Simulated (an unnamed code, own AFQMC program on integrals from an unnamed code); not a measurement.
# The germanium atom (triplet): AFQMC on the coupled-cluster ladder, cc-pVTZ

How near does AFQMC come to the top of the ladder for the germanium atom (triplet)?

Computed with the unnamed code, Gaussian basis, and an in-house AFQMC program on its integrals; all values are calculated. Level: cc-pVTZ, frozen cores.

The runs, in order: Full CI; PBE (unrestricted); CCSD(T) on UHF; r2SCAN (unrestricted); PBE0 (unrestricted); B3LYP (unrestricted); Full CI; wB97M-V (unrestricted); B2PLYP (unrestricted); Full CI (quintet); CCSDT(Q) on UHF; Phaseless AFQMC, CISD trial on UHF; Phaseless AFQMC, single-determinant trial on UHF; Free-projection AFQMC, CISD trial on UHF.

### Step 1. The atom

A free atom, in its lowest state of this spin that the program finds. No spin-orbit coupling is included. The filled d shell of Ge may be among the frozen orbitals whatever the setting's name suggests; the logs give the count.

1 atom, charge 0, spin multiplicity 3.

### Step 2. Full CI

Input file in.yaml:

```yaml
crystal:
  periodic: [false, false, false]
  atoms:
    - {symbol: Ge, position_ang: [0.000000, 0.000000, 0.000000]}
basis:
  gaussian: {orbitals: cc-pVTZ}
magnetization: {spin_polarized: false, initial_magnetization: 2}
correlation: {method: fci, electrons: outside_noble_gas}
```

Run with:

```
$ dft run in.yaml --threads 1 --pin off --events-out ev --progress --plain --max-ram 16896MiB --backend cuda --devices 0, --max-vram 18GiB
```

Standard output:

```text
Functional definition: HF
  name "HF"
  cite "Fock, Z. Phys. 61, 126 (1930) doi:10.1007/BF01340294"
  parent pbe
  exchange = exact_x
  correlation = 0
381 factors; integrals over basis functions are off by at most 3.9e-8 eV
mean field evaluation 1: about -56473.0864 eV, gradient 3.5e0 eV
mean field evaluation 2: about -56473.0864 eV, gradient 3.5e0 eV
mean field evaluation 4: about -56473.3454 eV, gradient 6.3e-1 eV
mean field evaluation 8: about -56473.3471 eV, gradient 1.2e-4 eV
mean field evaluation 16: about -56473.3471 eV, gradient 3.3e-4 eV
mean field evaluation 32: about -56473.3467 eV, gradient 1.7e-1 eV
mean field -56473.34713181 eV, -2075.3572280846 hartree, gradient 8.1e-6 eV, S^2 2.000000; 3 other end points of the search recorded, 0 dependent functions left out
14 core orbitals not correlated: weight in the atoms' cores, before any rotation towards them, 1.000 or more for the frozen orbitals, at most 0.000 for the correlated occupied ones
reference -56473.34713181 eV, -2075.3572280846 hartree; 3, 1 occupied and 26, 28 virtual orbitals, 381 factors
state -56475.27539533 eV, -2075.4280904619 hartree
Total energy: -56475.27539533 eV, -2075.4280904619 hartree
```

It took 4.6 s on 1 × NVIDIA H100 80GB HBM3 with 1 thread of AMD EPYC 7R13 (Zen 3), shared host.

From the report: 20,508 determinants, symmetry B2g.

### Step 3. PBE (unrestricted)

Input file in.yaml:

```yaml
crystal:
  periodic: [false, false, false]
  atoms:
    - {symbol: Ge, position_ang: [0.000000, 0.000000, 0.000000]}
basis:
  gaussian: {orbitals: cc-pVTZ}
magnetization: {spin_polarized: true, initial_magnetization: 2}
hamiltonian: {xc: {name: PBE}}
output: {orbitals: {seedname: orbitals}}
```

Run with:

```
$ dft run in.yaml --threads 1 --pin off --events-out ev --progress --plain --max-ram 5632MiB --backend cpu
```

Standard output:

```text
Functional definition: PBE
  name "PBE"
  cite "Perdew, Burke & Ernzerhof, Phys. Rev. Lett. 77, 3865 (1996) doi:10.1103/PhysRevLett.77.3865"
  parent pbe
  parameter kappa = 0.804
  parameter beta = 0.06672455060314922
  exchange = pbe_x(kappa = kappa, mu = beta*pi^2/3)
  correlation = pbe_c(beta = beta)
357 factors; their error is unknown
mean field evaluation 1: about -56508.1156 eV, gradient 8.1e0 eV
mean field evaluation 2: about -56508.2075 eV, gradient 6.5e0 eV
mean field evaluation 4: about -56508.2809 eV, gradient 1.0e-1 eV
mean field evaluation 8: about -56508.2783 eV, gradient 6.2e-4 eV
mean field evaluation 16: about -56508.2783 eV, gradient 1.8e-4 eV
mean field -56508.27829164 eV, -2076.6409245310 hartree, gradient 2.0e-5 eV, S^2 2.002050; 1 other end points of the search recorded, 0 dependent functions left out
reference -56508.27831662 eV, -2076.6409254490 hartree; 17, 15 occupied and 26, 28 virtual orbitals, 357 factors
Total energy: -56508.27831662 eV, -2076.6409254490 hartree
```

Run time: 0.61 s. Hardware: 1 thread of AMD EPYC 7R13 (Zen 3), shared host.

From the report: ⟨S²⟩ of the determinant 2.002 (pure triplet: 2.00).

### Step 4. CCSD(T) on UHF

in.yaml, as its differences from that of step 3:

```diff
@@ -7,3 +7,2 @@
 magnetization: {spin_polarized: true, initial_magnetization: 2}
-hamiltonian: {xc: {name: PBE}}
-output: {orbitals: {seedname: orbitals}}
+correlation: {method: ccsd_t, electrons: outside_noble_gas, hamiltonian_folder: ham}
```

Run with:

```
$ dft run in.yaml --threads 1 --pin off --events-out ev --progress --plain --max-ram 16896MiB --backend cuda --devices 0, --max-vram 18GiB
```

Standard output:

```text
Functional definition: HF
  name "HF"
  cite "Fock, Z. Phys. 61, 126 (1930) doi:10.1007/BF01340294"
  parent pbe
  exchange = exact_x
  correlation = 0
283 factors; integrals over basis functions are off by at most 1.4e-4 eV
mean field evaluation 1: about -56473.2475 eV, gradient 3.9e0 eV
mean field evaluation 2: about -56473.2480 eV, gradient 3.9e0 eV
mean field evaluation 4: about -56473.4515 eV, gradient 1.6e-1 eV
mean field evaluation 8: about -56473.4517 eV, gradient 1.6e-5 eV
mean field evaluation 16: about -56473.4517 eV, gradient 1.4e-2 eV
mean field evaluation 32: about -56473.4517 eV, gradient 1.9e-2 eV
mean field evaluation 64: about -56473.4525 eV, gradient 4.6e-2 eV
mean field -56473.45174875 eV, -2075.3610726861 hartree, gradient 2.6e-6 eV, S^2 2.011002; 4 other end points of the search recorded, 0 dependent functions left out
14 core orbitals not correlated: weight in the atoms' cores, before any rotation towards them, 1.000 or more for the frozen orbitals, at most 0.000 for the correlated occupied ones
reference -56473.45174875 eV, -2075.3610726861 hartree; 3, 1 occupied and 26, 28 virtual orbitals, 283 factors
second order -1.36224532 eV of doubles, -0.00000000 eV of singles
cycle   1  -1.64831867 eV  change   -2.9e-1 eV  update   4.8e-2
cycle   2  -1.76108422 eV  change   -1.1e-1 eV  update   1.8e-2
cycle   3  -1.76853503 eV  change   -7.5e-3 eV  update   4.4e-3
cycle   4  -1.76967562 eV  change   -1.1e-3 eV  update   8.5e-4
cycle   5  -1.76931946 eV  change    3.6e-4 eV  update   1.5e-4
cycle   6  -1.76948284 eV  change   -1.6e-4 eV  update   3.2e-5
cycle   7  -1.76944438 eV  change    3.8e-5 eV  update   5.9e-6
cycle   8  -1.76945074 eV  change   -6.4e-6 eV  update   1.0e-6
cycle   9  -1.76945016 eV  change    5.8e-7 eV  update   2.1e-7
perturbative correction -0.04999254 eV, -0.0018371919 hartree
Total energy: -56475.27119145 eV, -2075.4279359721 hartree
```

It took 1.8 s on 1 × NVIDIA H100 80GB HBM3 with 1 thread of AMD EPYC 7R13 (Zen 3), shared host.

From the report: ⟨S²⟩ of the determinant 2.011 (pure triplet: 2.00); correlation -1.8194 eV; T1 0.009; largest double amplitude 0.09.

This run also writes the integrals to the folder ham.

### Step 5. r2SCAN (unrestricted)

in.yaml, as its differences from that of step 4:

```diff
@@ -7,2 +7,2 @@
 magnetization: {spin_polarized: true, initial_magnetization: 2}
-correlation: {method: ccsd_t, electrons: outside_noble_gas, hamiltonian_folder: ham}
+hamiltonian: {xc: {name: r2SCAN}}
```

Run with:

```
$ dft run in.yaml --threads 1 --pin off --events-out ev --progress --plain --max-ram 5632MiB --backend cpu
```

Standard output:

```text
Functional definition: r2SCAN
  name "r2SCAN"
  cite "Furness, Kaplan, Ning, Perdew & Sun, J. Phys. Chem. Lett. 11, 8208 (2020) doi:10.1021/acs.jpclett.0c02405"
  cite "Furness, Kaplan, Ning, Perdew & Sun, J. Phys. Chem. Lett. 11, 9248 (2020) doi:10.1021/acs.jpclett.0c03077"
  parent r2scan
  parameter k0 = 0.174
  parameter k1 = 0.065
  parameter a1 = 4.9479
  exchange = r2scan_x(k0 = k0, k1 = k1, a1 = a1)
  correlation = r2scan_c
357 factors; their error is unknown
mean field evaluation 1: about -56516.3715 eV, gradient 5.5e0 eV
mean field evaluation 2: about -56516.4630 eV, gradient 3.6e0 eV
mean field evaluation 4: about -56516.4874 eV, gradient 1.5e-1 eV
mean field evaluation 8: about -56516.4872 eV, gradient 8.4e-4 eV
mean field evaluation 16: about -56516.4872 eV, gradient 1.3e-4 eV
mean field evaluation 32: about -56516.3478 eV, gradient 3.4e0 eV
mean field -56516.48724869 eV, -2076.9425981383 hartree, gradient 7.3e-6 eV, S^2 2.005028; 6 other end points of the search recorded, 0 dependent functions left out
reference -56516.48725869 eV, -2076.9425985060 hartree; 17, 15 occupied and 26, 28 virtual orbitals, 357 factors
Total energy: -56516.48725869 eV, -2076.9425985060 hartree
```

Run time: 2.8 s. Hardware: 1 thread of AMD EPYC 7R13 (Zen 3), shared host.

From the report: ⟨S²⟩ of the determinant 2.005 (pure triplet: 2.00).

### Step 6. PBE0 (unrestricted)

in.yaml, as its differences from that of step 5:

```diff
@@ -7,2 +7,3 @@
 magnetization: {spin_polarized: true, initial_magnetization: 2}
-hamiltonian: {xc: {name: r2SCAN}}
+hamiltonian: {xc: {name: PBE0}}
+output: {orbitals: {seedname: orbitals}}
```

Launched as before.

Standard output:

```text
Functional definition: PBE0
  name "PBE0"
  cite "Adamo & Barone, J. Chem. Phys. 110, 6158 (1999) doi:10.1063/1.478522"
  cite "Perdew, Burke & Ernzerhof, Phys. Rev. Lett. 77, 3865 (1996) doi:10.1103/PhysRevLett.77.3865"
  parent pbe
  parameter a = 0.25
  parameter kappa = 0.804
  parameter beta = 0.06672455060314922
  exchange = (1 - a)*pbe_x(kappa = kappa, mu = beta*pi^2/3) + a*exact_x
  correlation = pbe_c(beta = beta)
283 factors; integrals over basis functions are off by at most 1.4e-4 eV
mean field evaluation 1: about -56509.6750 eV, gradient 4.4e0 eV
mean field evaluation 2: about -56509.7321 eV, gradient 2.6e0 eV
mean field evaluation 4: about -56509.7441 eV, gradient 8.6e-2 eV
mean field evaluation 8: about -56509.7440 eV, gradient 2.1e-4 eV
mean field -56509.74399362 eV, -2076.6947880854 hartree, gradient 2.3e-5 eV, S^2 2.003355; 0 other end points of the search recorded, 0 dependent functions left out
reference -56509.74401261 eV, -2076.6947887831 hartree; 17, 15 occupied and 26, 28 virtual orbitals, 283 factors
Total energy: -56509.74401261 eV, -2076.6947887831 hartree
```

It took 0.49 s on 1 thread of AMD EPYC 7R13 (Zen 3), shared host.

From the report: ⟨S²⟩ of the determinant 2.003 (pure triplet: 2.00).

### Step 7. B3LYP (unrestricted)

in.yaml, as its differences from that of step 6:

```diff
@@ -7,3 +7,2 @@
 magnetization: {spin_polarized: true, initial_magnetization: 2}
-hamiltonian: {xc: {name: PBE0}}
-output: {orbitals: {seedname: orbitals}}
+hamiltonian: {xc: {name: B3LYP}}
```

The command is unchanged.

Standard output:

```text
Functional definition: B3LYP
  name "B3LYP"
  cite "Stephens, Devlin, Chabalowski & Frisch, J. Phys. Chem. 98, 11623 (1994) doi:10.1021/j100096a001"
  cite "Becke, Phys. Rev. A 38, 3098 (1988) doi:10.1103/PhysRevA.38.3098"
  cite "Lee, Yang & Parr, Phys. Rev. B 37, 785 (1988) doi:10.1103/PhysRevB.37.785"
  cite "Vosko, Wilk & Nusair, Can. J. Phys. 58, 1200 (1980) doi:10.1139/p80-159"
  parameter a0 = 0.2
  parameter ax = 0.72
  parameter ac = 0.81
  exchange = (1 - a0 - ax)*slater_x + ax*b88_x + a0*exact_x
  correlation = (1 - ac)*vwn_rpa_c + ac*lyp_c
283 factors; integrals over basis functions are off by at most 1.4e-4 eV
mean field evaluation 1: about -56518.1019 eV, gradient 5.4e0 eV
mean field evaluation 2: about -56518.1674 eV, gradient 3.4e0 eV
mean field evaluation 4: about -56518.1871 eV, gradient 8.5e-2 eV
mean field evaluation 8: about -56518.1871 eV, gradient 1.2e-4 eV
mean field evaluation 16: about -56518.1871 eV, gradient 9.3e-5 eV
mean field -56518.18708194 eV, -2077.0050658583 hartree, gradient 9.1e-6 eV, S^2 2.002206; 1 other end points of the search recorded, 0 dependent functions left out
reference -56518.18722258 eV, -2077.0050710267 hartree; 17, 15 occupied and 26, 28 virtual orbitals, 283 factors
Total energy: -56518.18722258 eV, -2077.0050710267 hartree
```

It took 0.76 s on 1 thread of AMD EPYC 7R13 (Zen 3), shared host.

From the report: ⟨S²⟩ of the determinant 2.002 (pure triplet: 2.00).

### Step 8. Full CI

Input file in.yaml:

```yaml
hamiltonian:
  integrals:
    folder: ../ham
correlation: {method: fci}
```

Run with:

```
$ dft run in.yaml --threads 1 --pin off --events-out ev --progress --plain --max-ram 16896MiB --backend cuda --devices 0, --max-vram 18GiB
```

Standard output:

```text
Functional definition: HF
  name "HF"
  cite "Fock, Z. Phys. 61, 126 (1930) doi:10.1007/BF01340294"
  parent pbe
  exchange = exact_x
  correlation = 0
reference -56473.45174875 eV, -2075.3610726861 hartree; 3, 1 occupied and 26, 28 virtual orbitals, 283 factors
state -56475.28632745 eV, -2075.4284922098 hartree
Total energy: -56475.28632745 eV, -2075.4284922098 hartree
```

It took 3.7 s on 1 × NVIDIA H100 80GB HBM3 with 1 thread of AMD EPYC 7R13 (Zen 3), shared host.

From the report: 13,240 determinants.

### Step 9. wB97M-V (unrestricted)

Input file in.yaml:

```yaml
crystal:
  periodic: [false, false, false]
  atoms:
    - {symbol: Ge, position_ang: [0.000000, 0.000000, 0.000000]}
basis:
  gaussian: {orbitals: cc-pVTZ}
magnetization: {spin_polarized: true, initial_magnetization: 2}
hamiltonian: {xc: {name: wB97M-V}}
output: {orbitals: {seedname: orbitals}}
```

Run with:

```
$ dft run in.yaml --threads 1 --pin off --events-out ev --progress --plain --max-ram 5632MiB --backend cpu
```

Standard output:

```text
Functional definition: wB97M-V
  name "wB97M-V"
  cite "Mardirossian & Head-Gordon, J. Chem. Phys. 144, 214110 (2016) doi:10.1063/1.4952647"
  cite "Becke, J. Chem. Phys. 107, 8554 (1997) doi:10.1063/1.475007"
  cite "Vydrov & Van Voorhis, J. Chem. Phys. 133, 244103 (2010) doi:10.1063/1.3521275"
  # Of w^i u^j: cxij and so on, Table III.
  parameter omega = 0.3/bohr
  parameter cx = 0.15
  parameter cx01 = 1.007
  parameter cx10 = 0.259
  parameter css00 = 0.443
  parameter css04 = -1.437
  parameter css10 = -4.535
  parameter css20 = -3.390
  parameter css43 = 4.278
  parameter cos00 = 1.000
  parameter cos10 = 1.358
  parameter cos20 = 2.924
  parameter cos21 = -8.812
  parameter cos60 = -1.390
  parameter cos61 = 9.142
  parameter b = 6.0
  parameter c = 0.01
  gx(w, u) = 1 - cx + cx01*u + cx10*w
  gss(w, u) = css00 + css04*u^4 + css10*w + css20*w^2 + css43*w^4*u^3
  gos(w, u) = cos00 + cos10*w + (cos20 + cos21*u)*w^2 + (cos60 + cos61*u)*w^6
  exchange = spin_sum(e_x_unif_sr(omega)*gx(b97_w, b97_u_x)) + cx*exact_x_sr(omega) + exact_x_lr(omega)
  correlation = spin_sum(e_c_pw_mod_same_spin*gss(b97_w, b97_u_same))
      + integral(e_c_pw_mod_opposite_spin*gos(b97_w_opposite, b97_u_opposite)) + vv10(b, c)
283 factors; integrals over basis functions are off by at most 1.4e-4 eV
72 factors; integrals over basis functions are off by at most 1.2e-4 eV
mean field evaluation 1: about -56513.7943 eV, gradient 4.3e0 eV
mean field evaluation 2: about -56513.8558 eV, gradient 2.6e0 eV
mean field evaluation 4: about -56513.8711 eV, gradient 4.1e-2 eV
mean field evaluation 8: about -56513.8707 eV, gradient 4.2e-4 eV
mean field -56513.87073826 eV, -2076.8464431535 hartree, gradient 1.3e-5 eV, S^2 2.002638; 0 other end points of the search recorded, 0 dependent functions left out
reference -56513.87076208 eV, -2076.8464440289 hartree; 17, 15 occupied and 26, 28 virtual orbitals, 283 factors
Total energy: -56513.87076208 eV, -2076.8464440289 hartree
```

It took 1.4 s on 1 thread of AMD EPYC 7R13 (Zen 3), shared host.

From the report: ⟨S²⟩ of the determinant 2.003 (pure triplet: 2.00).

### Step 10. B2PLYP (unrestricted)

Input file in.yaml:

```yaml
crystal:
  periodic: [false, false, false]
  atoms:
    - {symbol: Ge, position_ang: [0.000000, 0.000000, 0.000000]}
basis:
  gaussian: {orbitals: cc-pVTZ}
magnetization: {spin_polarized: true, initial_magnetization: 2}
hamiltonian: {xc: {name: B2PLYP}}
correlation: {electrons: outside_noble_gas}
```

Same command.

Standard output:

```text
Functional definition: B2PLYP
  name "B2PLYP"
  cite "Grimme, J. Chem. Phys. 124, 034108 (2006) doi:10.1063/1.2148954"
  cite "Becke, Phys. Rev. A 38, 3098 (1988) doi:10.1103/PhysRevA.38.3098"
  cite "Lee, Yang & Parr, Phys. Rev. B 37, 785 (1988) doi:10.1103/PhysRevB.37.785"
  parameter a = 0.53
  parameter c = 0.27
  exchange = (1 - a)*b88_x + a*exact_x
  correlation = (1 - c)*lyp_c + c*(mp2_os + mp2_ss)
283 factors; integrals over basis functions are off by at most 1.4e-4 eV
mean field evaluation 1: about -56505.2093 eV, gradient 3.0e0 eV
mean field evaluation 2: about -56505.2097 eV, gradient 3.0e0 eV
mean field evaluation 4: about -56505.2798 eV, gradient 5.0e-1 eV
mean field evaluation 8: about -56505.2807 eV, gradient 3.4e-4 eV
mean field -56505.28072298 eV, -2076.5307659145 hartree, gradient 9.2e-7 eV, S^2 2.004652; 0 other end points of the search recorded, 0 dependent functions left out
14 core orbitals not correlated: weight in the atoms' cores, before any rotation towards them, 1.000 or more for the frozen orbitals, at most 0.000 for the correlated occupied ones
reference -56505.28081213 eV, -2076.5307691907 hartree; 3, 1 occupied and 26, 28 virtual orbitals, 283 factors
second order -1.72109059 eV of doubles, -0.00000000 eV of singles
Total energy: -56505.74550659 eV, -2076.5478463971 hartree
```

Wall time 0.54 s (1 thread of AMD EPYC 7R13 (Zen 3), shared host).

From the report: ⟨S²⟩ of the determinant 2.005 (pure triplet: 2.00).

### Step 11. Full CI (quintet)

Input file in.yaml:

```yaml
crystal:
  periodic: [false, false, false]
  atoms:
    - {symbol: Ge, position_ang: [0.000000, 0.000000, 0.000000]}
basis:
  gaussian: {orbitals: cc-pVTZ}
magnetization: {spin_polarized: false, initial_magnetization: 4}
correlation: {method: fci, electrons: outside_noble_gas}
```

Run with:

```
$ dft run in.yaml --threads 1 --pin off --events-out ev --progress --plain --max-ram 16896MiB --backend cuda --devices 0, --max-vram 18GiB
```

Standard output:

```text
Functional definition: HF
  name "HF"
  cite "Fock, Z. Phys. 61, 126 (1930) doi:10.1007/BF01340294"
  parent pbe
  exchange = exact_x
  correlation = 0
381 factors; integrals over basis functions are off by at most 3.9e-8 eV
mean field evaluation 1: about -56469.0120 eV, gradient 9.2e0 eV
mean field evaluation 2: about -56469.0120 eV, gradient 9.2e0 eV
mean field evaluation 4: about -56470.2164 eV, gradient 6.7e-1 eV
mean field evaluation 8: about -56470.2226 eV, gradient 3.1e-5 eV
mean field -56470.22263424 eV, -2075.2424049165 hartree, gradient 6.2e-6 eV, S^2 6.000000; 0 other end points of the search recorded, 0 dependent functions left out
mean field evaluation 16: about -56470.2806 eV, gradient 4.7e-1 eV
14 core orbitals not correlated: weight in the atoms' cores, before any rotation towards them, 1.000 or more for the frozen orbitals, at most 0.000 for the correlated occupied ones
reference -56470.22263424 eV, -2075.2424049165 hartree; 4, 0 occupied and 25, 29 virtual orbitals, 381 factors
state -56470.90340668 eV, -2075.2674228424 hartree
Total energy: -56470.90340668 eV, -2075.2674228424 hartree
```

Wall time 1.9 s (1 × NVIDIA H100 80GB HBM3 with 1 thread of AMD EPYC 7R13 (Zen 3), shared host).

From the report: 3,069 determinants, symmetry Au.

### Step 12. CCSDT(Q) on UHF

Input file in.yaml:

```yaml
crystal:
  periodic: [false, false, false]
  atoms:
    - {symbol: Ge, position_ang: [0.000000, 0.000000, 0.000000]}
basis:
  gaussian: {orbitals: cc-pVTZ}
magnetization: {spin_polarized: true, initial_magnetization: 2}
correlation: {method: ccsdt_q, electrons: outside_noble_gas}
```

Launched as before.

Standard output:

```text
Functional definition: HF
  name "HF"
  cite "Fock, Z. Phys. 61, 126 (1930) doi:10.1007/BF01340294"
  parent pbe
  exchange = exact_x
  correlation = 0
381 factors; integrals over basis functions are off by at most 3.9e-8 eV
mean field evaluation 1: about -56473.2463 eV, gradient 3.9e0 eV
mean field evaluation 2: about -56473.2476 eV, gradient 3.9e0 eV
mean field evaluation 4: about -56473.4513 eV, gradient 1.6e-1 eV
mean field evaluation 8: about -56473.4518 eV, gradient 1.0e-6 eV
mean field evaluation 16: about -56473.4517 eV, gradient 5.3e-2 eV
mean field evaluation 32: about -56473.4518 eV, gradient 3.0e-3 eV
mean field evaluation 64: about -56473.4518 eV, gradient 1.8e-4 eV
mean field -56473.45175050 eV, -2075.3610727504 hartree, gradient 1.9e-6 eV, S^2 2.011002; 4 other end points of the search recorded, 0 dependent functions left out
14 core orbitals not correlated: weight in the atoms' cores, before any rotation towards them, 1.000 or more for the frozen orbitals, at most 0.000 for the correlated occupied ones
reference -56473.45175050 eV, -2075.3610727504 hartree; 3, 1 occupied and 26, 28 virtual orbitals, 381 factors
second order -1.36225734 eV of doubles, -0.00000000 eV of singles
cycle   1  -1.64832783 eV  change   -2.9e-1 eV  update   5.2e-2
cycle   2  -1.82785639 eV  change   -1.8e-1 eV  update   2.3e-2
cycle   3  -1.83217990 eV  change   -4.3e-3 eV  update   4.0e-3
cycle   4  -1.83417253 eV  change   -2.0e-3 eV  update   1.0e-3
cycle   5  -1.83324304 eV  change    9.3e-4 eV  update   3.0e-4
cycle   6  -1.83335780 eV  change   -1.1e-4 eV  update   6.5e-5
cycle   7  -1.83335704 eV  change    7.6e-7 eV  update   1.4e-5
cycle   8  -1.83335381 eV  change    3.2e-6 eV  update   3.9e-6
cycle   9  -1.83335607 eV  change   -2.3e-6 eV  update   1.4e-6
cycle  10  -1.83335551 eV  change    5.6e-7 eV  update   5.1e-7
cycle  11  -1.83335551 eV  change    4.2e-9 eV  update   1.2e-7
perturbative correction -0.00099092 eV, -0.0000364157 hartree
Total energy: -56475.28609693 eV, -2075.4284837383 hartree
```

It took 2.1 s on 1 × NVIDIA H100 80GB HBM3 with 1 thread of AMD EPYC 7R13 (Zen 3), shared host.

From the report: ⟨S²⟩ of the determinant 2.011 (pure triplet: 2.00); correlation -1.8343 eV; T1 0.009; largest double amplitude 0.09.

(Part 1 of 2 ends here.)
